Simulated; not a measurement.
# BGe (quartet): wave-function methods side by side at distance Ge1–B2 = 3.661 Å, cc-pVDZ

How much of the correlation energy of BGe (quartet) does each wave-function method recover here?

Program: an electronic-structure code, Gaussian basis. Level of theory: cc-pVDZ, core rule «outside noble gas», up to 15 orbitals frozen. These are calculated values, not measurements.

The runs, in order: UHF; CCSD(T) on ROHF; CCSD(T) on UHF; BCCD(T) on ROHF; CISD; CCSDT(Q) on ROHF; CCSDT(Q) on UHF; CASSCF and MRCISD+Q, 5 electrons in 5 orbitals; CASSCF and NEVPT2, 5 electrons in 5 orbitals; CASSCF and MRCISD+Q, 7 electrons in 8 orbitals; CASSCF and MRCISD+Q(relaxed), 7 electrons in 8 orbitals; CASSCF and NEVPT2, 7 electrons in 8 orbitals; Full CI.

16 further runs of the same task are left out: 1 for a known fault of the program, 11 that didn't finish, 4 set aside as unsound or not needed.

## (1) The geometry

The geometry derives from a PBE0/def2-TZVP stationary point (not a proven minimum). One bond is set to the value named and the two fragments are kept rigid. No spin-orbit coupling is included. The filled d shell of Ge may be among the frozen orbitals whatever the setting's name suggests; the logs give the count.

2 atoms, charge 0, spin multiplicity 4.

Atoms are counted from 1 here; the program's logs count them from 0.

No contacts short enough for the rule that draws bonds.

In the tables R marks a restricted open-shell determinant and U an unrestricted one; 'pair' is the active space of 5 electrons in 5 orbitals; 'valence' is the active space of 7 electrons in 8 orbitals; energies count from the table's Hartree-Fock row.

## (2) UHF

in.yaml reads:

```yaml
crystal:
  periodic: [false, false, false]
  atoms:
    - {symbol: Ge, position_ang: [0.000000, 0.000000, 0.000000]}
    - {symbol: B, position_ang: [0.000000, 0.000000, 3.661000]}
basis:
  gaussian: {orbitals: cc-pVDZ}
magnetization: {spin_polarized: true, initial_magnetization: 3}
hamiltonian: {xc: hf}
output: {orbitals: {seedname: orbitals}}
```

On the command line:

```
> dft run in.yaml --threads 1 --pin off --events-out ev --progress --plain --max-ram 2393MiB
```

Log:

```text
Functional definition: HF
  name "HF"
  cite "Fock, Z. Phys. 61, 126 (1930) doi:10.1007/BF01340294"
  parent pbe
  exchange = exact_x
  correlation = 0
462 factors; integrals over basis functions are off by at most 3.6e-4 eV
mean field evaluation 1: about -57136.0189 eV, gradient 9.1e0 eV
mean field evaluation 2: about -57136.0241 eV, gradient 9.1e0 eV
mean field evaluation 4: about -57138.0168 eV, gradient 3.0e0 eV
mean field evaluation 8: about -57139.2005 eV, gradient 4.3e-1 eV
mean field evaluation 16: about -57139.2086 eV, gradient 1.7e-5 eV
mean field evaluation 32: about -57138.3261 eV, gradient 5.5e0 eV
mean field evaluation 64: about -57137.8599 eV, gradient 9.7e0 eV
mean field evaluation 96: about -57138.9786 eV, gradient 3.6e-1 eV
mean field evaluation 128: about -57134.7946 eV, gradient 2.7e0 eV
mean field evaluation 160: about -57139.0141 eV, gradient 5.6e-2 eV
mean field evaluation 192: about -57138.5044 eV, gradient 2.7e0 eV
mean field evaluation 224: about -57134.3312 eV, gradient 9.1e0 eV
mean field evaluation 256: about -57120.7985 eV, gradient 2.1e1 eV
mean field evaluation 288: about -57132.7272 eV, gradient 9.6e0 eV
mean field -57139.20860651 eV, -2099.8271859427 hartree, gradient 6.9e-6 eV, S^2 3.766142; 2 other end points of the search recorded, 0 dependent functions left out
reference -57139.20860651 eV, -2099.8271859427 hartree; 20, 17 occupied and 21, 24 virtual orbitals, 462 factors
Total energy: -57139.20860651 eV, -2099.8271859427 hartree
```

Run time: 4.4 s. Hardware: 1 thread of Arm Neoverse N1, shared host.

From the report: ⟨S²⟩ of the determinant 3.766 (pure quartet: 3.75).

## (3) CCSD(T) on ROHF

in.yaml reads:

```yaml
crystal:
  periodic: [false, false, false]
  atoms:
    - {symbol: Ge, position_ang: [0.000000, 0.000000, 0.000000]}
    - {symbol: B, position_ang: [0.000000, 0.000000, 3.661000]}
basis:
  gaussian: {orbitals: cc-pVDZ}
magnetization: {spin_polarized: false, initial_magnetization: 3}
correlation: {method: ccsd_t, electrons: outside_noble_gas}
```

Same command.

Log, cut to the lines that bear on the results:

```text
Functional definition: HF
  name "HF"
  cite "Fock, Z. Phys. 61, 126 (1930) doi:10.1007/BF01340294"
  parent pbe
[...]
462 factors; integrals over basis functions are off by at most 3.6e-4 eV
[...]
mean field -57139.03236597 eV, -2099.8207092223 hartree, gradient 2.9e-6 eV, S^2 3.750000; 20 other end points of the search recorded, 0 dependent functions left out
[...]
determinant -57139.03236597 eV, -2099.8207092223 hartree, with singles and doubles -57142.38018401 eV, -2099.9437392658 hartree
determinant -57138.91779713 eV, -2099.8164988951 hartree, with singles and doubles -57142.26977954 eV, -2099.9396819767 hartree
determinant -57138.87007906 eV, -2099.8147452883 hartree, with singles and doubles -57142.21287470 eV, -2099.9375907621 hartree
determinant -57138.82460337 eV, -2099.8130740876 hartree, with singles and doubles -57142.15855131 eV, -2099.9355944144 hartree
[...]
determinant -57138.87007906 eV, -2099.8147452883 hartree, with singles and doubles -57142.21237852 eV, -2099.9375725278 hartree
determinant -57138.82460337 eV, -2099.8130740876 hartree, with singles and doubles -57142.15835101 eV, -2099.9355870535 hartree
determinant -57138.59658402 eV, -2099.8046945309 hartree, with singles and doubles -57141.94789062 eV, -2099.9278527769 hartree
determinant -57137.71114701 eV, -2099.7721553208 hartree, with singles and doubles -57142.23987889 eV, -2099.9385831480 hartree
15 core orbitals not correlated: weight in the atoms' cores, before any rotation towards them, 1.000 or more for the frozen orbitals, at most 0.000 for the correlated occupied ones
reference -57139.03236597 eV, -2099.8207092223 hartree; 5, 2 occupied and 21, 24 virtual orbitals, 462 factors
second order -2.19995181 eV of doubles, -0.10678560 eV of singles
cycle   1  -3.34972803 eV  change   -1.3e-6 eV  update   3.7e-6
perturbative correction -0.06390043 eV, -0.0023482976 hartree
Total energy: -57142.44599444 eV, -2099.9461577547 hartree
```

It took 21 s on 1 thread of Arm Neoverse N1, shared host.

From the report: correlation -3.4136 eV; T1 0.026; largest double amplitude 0.09.

## (4) CCSD(T) on UHF

in.yaml: that of step 3 with these lines changed.

```diff
@@ -7,3 +7,3 @@
   gaussian: {orbitals: cc-pVDZ}
-magnetization: {spin_polarized: false, initial_magnetization: 3}
+magnetization: {spin_polarized: true, initial_magnetization: 3}
 correlation: {method: ccsd_t, electrons: outside_noble_gas}
```

The command is unchanged.

Log, cut to the lines that bear on the results:

```text
Functional definition: HF
  name "HF"
  cite "Fock, Z. Phys. 61, 126 (1930) doi:10.1007/BF01340294"
  parent pbe
[...]
462 factors; integrals over basis functions are off by at most 3.6e-4 eV
[...]
mean field -57139.20860651 eV, -2099.8271859427 hartree, gradient 2.2e-6 eV, S^2 3.766142; 24 other end points of the search recorded, 0 dependent functions left out
determinant -57139.20860651 eV, -2099.8271859427 hartree, with singles and doubles -57142.39227337 eV, -2099.9441835419 hartree
determinant -57139.10021266 eV, -2099.8232025420 hartree, with singles and doubles -57142.28204707 eV, -2099.9401327998 hartree
determinant -57139.05594778 eV, -2099.8215758377 hartree, with singles and doubles -57142.22615353 eV, -2099.9380787501 hartree
determinant -57139.01425978 eV, -2099.8200438320 hartree, with singles and doubles -57142.17240466 eV, -2099.9361035155 hartree
[...]
determinant -57139.05594778 eV, -2099.8215758377 hartree, with singles and doubles -57142.22565439 eV, -2099.9380604071 hartree
determinant -57139.01425978 eV, -2099.8200438320 hartree, with singles and doubles -57142.17220879 eV, -2099.9360963178 hartree
determinant -57138.78428965 eV, -2099.8115925855 hartree, with singles and doubles -57141.96210389 eV, -2099.9283751048 hartree
determinant -57137.80733848 eV, -2099.7756902922 hartree, with singles and doubles -57142.25157451 eV, -2099.9390129542 hartree
15 core orbitals not correlated: weight in the atoms' cores, before any rotation towards them, 1.000 or more for the frozen orbitals, at most 0.000 for the correlated occupied ones
reference -57139.20860651 eV, -2099.8271859427 hartree; 5, 2 occupied and 21, 24 virtual orbitals, 462 factors
second order -2.14072202 eV of doubles, -0.00000000 eV of singles
cycle   1  -3.18508599 eV  change   -2.4e-6 eV  update   2.0e-6
perturbative correction -0.05876537 eV, -0.0021595875 hartree
Total energy: -57142.45245788 eV, -2099.9463952815 hartree
```

Run time: 22 s. Hardware: 1 thread of Arm Neoverse N1, shared host.

From the report: ⟨S²⟩ of the determinant 3.766 (pure quartet: 3.75); correlation -3.2439 eV; T1 0.020; largest double amplitude 0.08.

## (5) BCCD(T) on ROHF

in.yaml reads:

```yaml
crystal:
  periodic: [false, false, false]
  atoms:
    - {symbol: Ge, position_ang: [0.000000, 0.000000, 0.000000]}
    - {symbol: B, position_ang: [0.000000, 0.000000, 3.661000]}
basis:
  gaussian: {orbitals: cc-pVDZ}
magnetization: {spin_polarized: false, initial_magnetization: 3}
correlation: {method: bccd_t, electrons: outside_noble_gas}
```

The command is unchanged.

Log, cut to the lines that bear on the results:

```text
Functional definition: HF
  name "HF"
  cite "Fock, Z. Phys. 61, 126 (1930) doi:10.1007/BF01340294"
  parent pbe
[...]
462 factors; integrals over basis functions are off by at most 3.6e-4 eV
[...]
mean field -57139.03236597 eV, -2099.8207092223 hartree, gradient 2.9e-6 eV, S^2 3.750000; 20 other end points of the search recorded, 0 dependent functions left out
[...]
determinant -57139.03236597 eV, -2099.8207092223 hartree, with singles and doubles -57142.38018401 eV, -2099.9437392658 hartree
determinant -57138.91779713 eV, -2099.8164988951 hartree, with singles and doubles -57142.26977954 eV, -2099.9396819767 hartree
determinant -57138.87007906 eV, -2099.8147452883 hartree, with singles and doubles -57142.21287470 eV, -2099.9375907621 hartree
determinant -57138.82460337 eV, -2099.8130740876 hartree, with singles and doubles -57142.15855131 eV, -2099.9355944144 hartree
[...]
determinant -57138.82460337 eV, -2099.8130740876 hartree, with singles and doubles -57142.15835101 eV, -2099.9355870535 hartree
determinant -57138.59658402 eV, -2099.8046945309 hartree, with singles and doubles -57141.94789062 eV, -2099.9278527769 hartree
determinant -57137.71114701 eV, -2099.7721553208 hartree, with singles and doubles -57142.23987889 eV, -2099.9385831480 hartree
15 core orbitals not correlated: weight in the atoms' cores, before any rotation towards them, 1.000 or more for the frozen orbitals, at most 0.000 for the correlated occupied ones
reference -57139.03236597 eV, -2099.8207092223 hartree; 5, 2 occupied and 21, 24 virtual orbitals, 462 factors
second order -2.19995181 eV of doubles, -0.10678560 eV of singles
cycle   1  -3.35346595 eV  change   -3.7e-3 eV  update   4.5e-3
[...]
cycle  11  -3.34941537 eV  change    1.0e-6 eV  update   6.9e-6
perturbative correction -0.06276244 eV, -0.0023064770 hartree
Total energy: -57142.44454378 eV, -2099.9461044439 hartree
```

Wall time 21 s (1 thread of Arm Neoverse N1, shared host).

From the report: correlation -3.4122 eV; largest double amplitude 0.09.

## (6) CISD

in.yaml: that of step 5 with these lines changed.

```diff
@@ -8,2 +8,2 @@
 magnetization: {spin_polarized: false, initial_magnetization: 3}
-correlation: {method: bccd_t, electrons: outside_noble_gas}
+correlation: {active_space: {ras: {orbitals: [2, 3, 21], electrons: 7, max_holes: 2, max_particles: 2}, fixed_orbitals: true}}
```

The command is unchanged.

Log, cut to the lines that bear on the results:

```text
Functional definition: HF
  name "HF"
  cite "Fock, Z. Phys. 61, 126 (1930) doi:10.1007/BF01340294"
  parent pbe
[...]
462 factors; integrals over basis functions are off by at most 3.6e-4 eV
[...]
mean field -57139.03236597 eV, -2099.8207092223 hartree, gradient 2.9e-6 eV, S^2 3.750000; 17 other end points of the search recorded, 0 dependent functions left out
reference -57139.03236597 eV, -2099.8207092223 hartree; 20, 17 occupied and 21, 24 virtual orbitals, 462 factors
state -57142.19710247 eV, -2099.9370111435 hartree
Total energy: -57142.19710247 eV, -2099.9370111435 hartree
```

Run time: 6.5 s. Hardware: 1 thread of Arm Neoverse N1, shared host.

From the report: 6,478 determinants.

## (7) CCSDT(Q) on ROHF

in.yaml: that of step 6 with these lines changed.

```diff
@@ -8,2 +8,2 @@
 magnetization: {spin_polarized: false, initial_magnetization: 3}
-correlation: {active_space: {ras: {orbitals: [2, 3, 21], electrons: 7, max_holes: 2, max_particles: 2}, fixed_orbitals: true}}
+correlation: {method: ccsdt_q, electrons: outside_noble_gas}
```

Same command.

Log, cut to the lines that bear on the results:

```text
Functional definition: HF
  name "HF"
  cite "Fock, Z. Phys. 61, 126 (1930) doi:10.1007/BF01340294"
  parent pbe
[...]
756 factors; integrals over basis functions are off by at most 1.3e-7 eV
[...]
mean field -57139.03239323 eV, -2099.8207102241 hartree, gradient 2.5e-6 eV, S^2 3.750000; 21 other end points of the search recorded, 0 dependent functions left out
[...]
determinant -57139.03239323 eV, -2099.8207102241 hartree, with singles and doubles -57142.38021229 eV, -2099.9437403051 hartree
determinant -57138.91783710 eV, -2099.8165003638 hartree, with singles and doubles -57142.26982184 eV, -2099.9396835311 hartree
determinant -57138.87012098 eV, -2099.8147468287 hartree, with singles and doubles -57142.21291805 eV, -2099.9375923553 hartree
determinant -57138.82465715 eV, -2099.8130760638 hartree, with singles and doubles -57142.15860627 eV, -2099.9355964340 hartree
[...]
determinant -57138.87012098 eV, -2099.8147468287 hartree, with singles and doubles -57142.21241449 eV, -2099.9375738500 hartree
determinant -57138.82465715 eV, -2099.8130760638 hartree, with singles and doubles -57142.15840578 eV, -2099.9355890664 hartree
determinant -57138.59660346 eV, -2099.8046952453 hartree, with singles and doubles -57141.94791289 eV, -2099.9278535951 hartree
determinant -57137.71119099 eV, -2099.7721569372 hartree, with no singles and doubles
15 core orbitals not correlated: weight in the atoms' cores, before any rotation towards them, 1.000 or more for the frozen orbitals, at most 0.000 for the correlated occupied ones
reference -57139.03239323 eV, -2099.8207102241 hartree; 5, 2 occupied and 21, 24 virtual orbitals, 756 factors
second order -2.19995342 eV of doubles, -0.10678561 eV of singles
cycle   1  -2.97282950 eV  change   -6.6e-1 eV  update   8.2e-2
[...]
cycle  32  -3.51034333 eV  change   -7.4e-8 eV  update   1.3e-7
perturbative correction -0.03483632 eV, -0.0012802112 hartree
Total energy: -57142.57757289 eV, -2099.9509931734 hartree
```

It took 39 s on 1 thread of Arm Neoverse N1, shared host.

From the report: correlation -3.5452 eV; T1 0.073; largest double amplitude 0.35.

## (8) CCSDT(Q) on UHF

in.yaml: that of step 7 with these lines changed.

```diff
@@ -7,3 +7,3 @@
   gaussian: {orbitals: cc-pVDZ}
-magnetization: {spin_polarized: false, initial_magnetization: 3}
+magnetization: {spin_polarized: true, initial_magnetization: 3}
 correlation: {method: ccsdt_q, electrons: outside_noble_gas}
```

The command is unchanged.

Log, cut to the lines that bear on the results:

```text
Functional definition: HF
  name "HF"
  cite "Fock, Z. Phys. 61, 126 (1930) doi:10.1007/BF01340294"
  parent pbe
[...]
756 factors; integrals over basis functions are off by at most 1.3e-7 eV
[...]
mean field -57139.20863380 eV, -2099.8271869456 hartree, gradient 2.1e-6 eV, S^2 3.766142; 28 other end points of the search recorded, 0 dependent functions left out
determinant -57139.20863380 eV, -2099.8271869456 hartree, with singles and doubles -57142.39230217 eV, -2099.9441846002 hartree
determinant -57139.10025139 eV, -2099.8232039654 hartree, with singles and doubles -57142.28208964 eV, -2099.9401343642 hartree
determinant -57139.05598851 eV, -2099.8215773345 hartree, with singles and doubles -57142.22619744 eV, -2099.9380803640 hartree
determinant -57139.01431178 eV, -2099.8200457428 hartree, with singles and doubles -57142.17245952 eV, -2099.9361055319 hartree
[...]
determinant -57139.01431178 eV, -2099.8200457428 hartree, with singles and doubles -57142.17226344 eV, -2099.9360983260 hartree
determinant -57138.78430973 eV, -2099.8115933234 hartree, with singles and doubles -57141.96212605 eV, -2099.9283759193 hartree
determinant -57137.80738236 eV, -2099.7756919048 hartree, with singles and doubles -57142.25160708 eV, -2099.9390141510 hartree
15 core orbitals not correlated: weight in the atoms' cores, before any rotation towards them, 1.000 or more for the frozen orbitals, at most 0.000 for the correlated occupied ones
reference -57139.20863380 eV, -2099.8271869456 hartree; 5, 2 occupied and 21, 24 virtual orbitals, 756 factors
second order -2.14072342 eV of doubles, -0.00000000 eV of singles
cycle   1  -2.78893450 eV  change   -6.5e-1 eV  update   8.3e-2
[...]
cycle  33  -3.33733576 eV  change   -1.7e-7 eV  update   3.5e-7
perturbative correction -0.03361669 eV, -0.0012353907 hartree
Total energy: -57142.57958625 eV, -2099.9510671633 hartree
```

Wall time 41 s (1 thread of Arm Neoverse N1, shared host).

From the report: ⟨S²⟩ of the determinant 3.766 (pure quartet: 3.75); correlation -3.3710 eV; T1 0.068; largest double amplitude 0.33.

## (9) CASSCF and MRCISD+Q, 5 electrons in 5 orbitals

in.yaml reads:

```yaml
crystal:
  periodic: [false, false, false]
  atoms:
    - {symbol: Ge, position_ang: [0.000000, 0.000000, 0.000000]}
    - {symbol: B, position_ang: [0.000000, 0.000000, 3.661000]}
basis:
  gaussian: {orbitals: cc-pVDZ}
magnetization: {spin_polarized: false, initial_magnetization: 3}
correlation: {method: fic_mrcisd_q, electrons: outside_noble_gas, active_space: {window: {electrons: 5, orbitals: 5}}}
```

The command is unchanged.

Log, cut to the lines that bear on the results:

```text
Functional definition: HF
  name "HF"
  cite "Fock, Z. Phys. 61, 126 (1930) doi:10.1007/BF01340294"
  parent pbe
[...]
462 factors; integrals over basis functions are off by at most 3.6e-4 eV
[...]
mean field -57139.03236597 eV, -2099.8207092223 hartree, gradient 2.9e-6 eV, S^2 3.750000; 17 other end points of the search recorded, 0 dependent functions left out
reference -57139.03236597 eV, -2099.8207092223 hartree; 20, 17 occupied and 21, 24 virtual orbitals, 462 factors
state -57139.52773366 eV, -2099.8389136490 hartree
contracted CI cycle   1: correlation 0.00000000 eV, 0.0000000000 hartree, residual 9.39e0 eV
contracted CI cycle   2: correlation -2.56716575 eV, -0.0943416013 hartree, residual 1.87e0 eV
contracted CI cycle   3: correlation -2.69764890 eV, -0.0991367684 hartree, residual 6.85e-1 eV
[...]
contracted CI cycle   6: correlation -2.72165762 eV, -0.1000190726 hartree, residual 8.85e-2 eV
contracted CI cycle   7: correlation -2.72215926 eV, -0.1000375078 hartree, residual 8.51e-2 eV
contracted CI cycle   8: correlation -2.72251193 eV, -0.1000504681 hartree, residual 4.81e-2 eV
contracted CI cycle   9: correlation -2.72257641 eV, -0.1000528375 hartree, residual 1.92e-2 eV
contracted CI cycle  10: correlation -2.72258580 eV, -0.1000531827 hartree, residual 6.22e-3 eV
contracted CI cycle  11: correlation -2.72258706 eV, -0.1000532291 hartree, residual 2.80e-3 eV
contracted CI cycle  12: correlation -2.72258737 eV, -0.1000532404 hartree, residual 1.49e-3 eV
contracted CI cycle  13: correlation -2.72258746 eV, -0.1000532437 hartree, residual 8.28e-4 eV
state -57139.41792268 eV, -2099.8348781698 hartree; corrected -57142.40689530 eV, -2099.9447208878 hartree
state -57139.52773366 eV, -2099.8389136490 hartree; corrected -57142.51253651 eV, -2099.9486031305 hartree
Total energy: -57142.51253651 eV, -2099.9486031305 hartree
```

It took 16 s on 1 thread of Arm Neoverse N1, shared host.

From the report: 8 determinants; active occupations 1.93, 1.00, 1.00, 1.00, 0.07.

## (10) CASSCF and NEVPT2, 5 electrons in 5 orbitals

in.yaml: that of step 9 with these lines changed.

```diff
@@ -8,2 +8,2 @@
 magnetization: {spin_polarized: false, initial_magnetization: 3}
-correlation: {method: fic_mrcisd_q, electrons: outside_noble_gas, active_space: {window: {electrons: 5, orbitals: 5}}}
+correlation: {method: sc_nevpt2, electrons: outside_noble_gas, active_space: {window: {electrons: 5, orbitals: 5}}}
```

Same command.

Log, cut to the lines that bear on the results:

```text
Functional definition: HF
  name "HF"
  cite "Fock, Z. Phys. 61, 126 (1930) doi:10.1007/BF01340294"
  parent pbe
[...]
462 factors; integrals over basis functions are off by at most 3.6e-4 eV
[...]
mean field -57139.03236597 eV, -2099.8207092223 hartree, gradient 2.9e-6 eV, S^2 3.750000; 17 other end points of the search recorded, 0 dependent functions left out
reference -57139.03236597 eV, -2099.8207092223 hartree; 20, 17 occupied and 21, 24 virtual orbitals, 462 factors
state -57139.52773366 eV, -2099.8389136490 hartree
state -57139.52773366 eV, -2099.8389136490 hartree; corrected -57141.47512329 eV, -2099.9104788981 hartree
state -57139.41792268 eV, -2099.8348781698 hartree
state -57139.41792268 eV, -2099.8348781698 hartree; corrected -57141.37267153 eV, -2099.9067138652 hartree
state -57139.52773366 eV, -2099.8389136490 hartree; corrected -57141.47512329 eV, -2099.9104788981 hartree
Total energy: -57141.47512329 eV, -2099.9104788981 hartree
```

It took 15 s on 1 thread of Arm Neoverse N1, shared host.

From the report: 8 determinants; active occupations 1.93, 1.00, 1.00, 1.00, 0.07.

(Continued in part 2 of 2.)
